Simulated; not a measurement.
# BGe+ (quintet): trial inputs and their diagnosis

3 inputs are run for BGe+ (quintet) as typed; the log has to tell whether the result can be used and what must change.

Computed with an electronic-structure code, Gaussian basis. Level: the settings change from run to run.

9 further runs of the same task are left out: 4 that didn't finish, 5 set aside as unsound or not needed.

## 1. The system

The geometry is a PBE0/def2-TZVP stationary point (not a proven minimum) of the parent state, kept for this charge and spin. No spin-orbit coupling is included. 

2 atoms, charge 1, spin multiplicity 5.

Atoms are counted from 1 here; the program's logs count them from 0.

Bond lengths: Ge1–B2 1.977 Å.

## 2. Attempt 1

File in.yaml:

```yaml
crystal:
  periodic: [false, false, false]
  atoms:
    - {symbol: Ge, position_ang: [0.000000, 0.000000, 0.000000]}
    - {symbol: B, position_ang: [0.000000, 0.000000, 1.977400]}
basis:
  gaussian: {orbitals: def2-mTZVP}
total_charge: 1
magnetization: {spin_polarized: false, initial_magnetization: 4}
correlation: {method: sc_nevpt2, electrons: outside_noble_gas, active_space: {window: {electrons: 6, orbitals: 5}}}
scf: {lower_state_search: off}
output: {forces: true}
```

The run is started by

```sh
$ dft run in.yaml --threads 1 --pin off --events-out ev --progress --plain --max-ram 2393MiB
```

Output:

```text
Functional definition: HF
  name "HF"
  cite "Fock, Z. Phys. 61, 126 (1930) doi:10.1007/BF01340294"
  parent pbe
  exchange = exact_x
  correlation = 0
these checks for a lower state are left out or cut short: stability, starts, cluster_reference, orbital_swaps, neighbouring_geometries, increment
511 factors; integrals over basis functions are off by at most 8.6e-4 eV
mean field evaluation 1: about -57131.5508 eV, gradient 9.9e0 eV
mean field evaluation 2: about -57131.5565 eV, gradient 9.9e0 eV
mean field evaluation 4: about -57132.5924 eV, gradient 2.9e0 eV
mean field evaluation 8: about -57132.6402 eV, gradient 5.4e-4 eV
mean field -57132.64017613 eV, -2099.5858005783 hartree, gradient 2.1e-6 eV, S^2 6.000000; 0 other end points of the search recorded, 0 dependent functions left out
reference -57132.64017613 eV, -2099.5858005783 hartree; 20, 16 occupied and 35, 39 virtual orbitals, 511 factors
state -57132.64017613 eV, -2099.5858005783 hartree
state -57132.64017613 eV, -2099.5858005783 hartree; corrected -57134.66985285 eV, -2099.6603898221 hartree
the calculation of the forces begins
Error: an active orbital is full or empty, and SC-NEVPT2 has no forces then: leave it out of the active space
```

Run time: 1.9 s. Hardware: 1 thread of Arm Neoverse N1, shared host.

Diagnosis: The run stopped with an error. It says: «an active orbital is full or empty, and SC-NEVPT2 has no forces then: leave it out of the active space». Cure: drop the forces, or choose an active space whose orbitals are all partly filled.

## 3. Attempt 2

File in.yaml:

```yaml
crystal:
  periodic: [false, false, false]
  atoms:
    - {symbol: Ge, position_ang: [0.000000, 0.000000, 0.000000]}
    - {symbol: B, position_ang: [0.000000, 0.000000, 1.977400]}
basis:
  gaussian: {orbitals: STO-3G}
total_charge: 1
magnetization: {spin_polarized: false, initial_magnetization: 4}
hamiltonian: {xc: pbe0}
correlation: {method: sc_nevpt2, electrons: outside_noble_gas, active_space: {window: {electrons: 6, orbitals: 6}}}
```

Same command.

Output:

```text
Error: invalid value for `correlation.active_space`: it starts from restricted Hartree–Fock orbitals; set hamiltonian.xc: hf without magnetization.spin_polarized
```

Run time: 0.03 s. Hardware: 1 thread of Arm Neoverse N1, shared host.

What is wrong: The run was refused. An active space is asked on a functional's orbitals. To mend it, start from Hartree-Fock.

## 4. Attempt 3

File in.yaml:

```yaml
crystal:
  periodic: [false, false, false]
  atoms:
    - {symbol: Ge, position_ang: [0.000000, 0.000000, 0.000000]}
    - {symbol: B, position_ang: [0.000000, 0.000000, 1.977400]}
basis:
  gaussian: {orbitals: def2-SVPD, fitting: {mean_field: def2-universal-jkfit}}
total_charge: 1
magnetization: {spin_polarized: false, initial_magnetization: 4}
hamiltonian: {xc: pbe0}
correlation: {active_space: {window: {electrons: 6, orbitals: 6}}}
```

Launched as before.

Output:

```text
Error: invalid value for `correlation.active_space`: it starts from restricted Hartree–Fock orbitals; set hamiltonian.xc: hf without magnetization.spin_polarized
```

Run time: 0.03 s. Hardware: 1 thread of Arm Neoverse N1, shared host.

Diagnosis: The run was refused. An active space is asked on a functional's orbitals. To mend it, start from Hartree-Fock.

## 5. How the runs ended

```
attempt                   level                ended                                                                                                   cause    time
      1  NEVPT2(6,5)/def2-mTZVP  stopped by an error  an active orbital is full or empty, and SC-NEVPT2 has no forces then: leave it out of the active space   1.9 s
      2      NEVPT2(6,6)/STO-3G              refused                                                     an active space is asked on a functional's orbitals  0.03 s
      3   CASSCF(6,6)/def2-SVPD              refused                                                     an active space is asked on a functional's orbitals  0.03 s
```

1 stopped by an error, 2 refused.
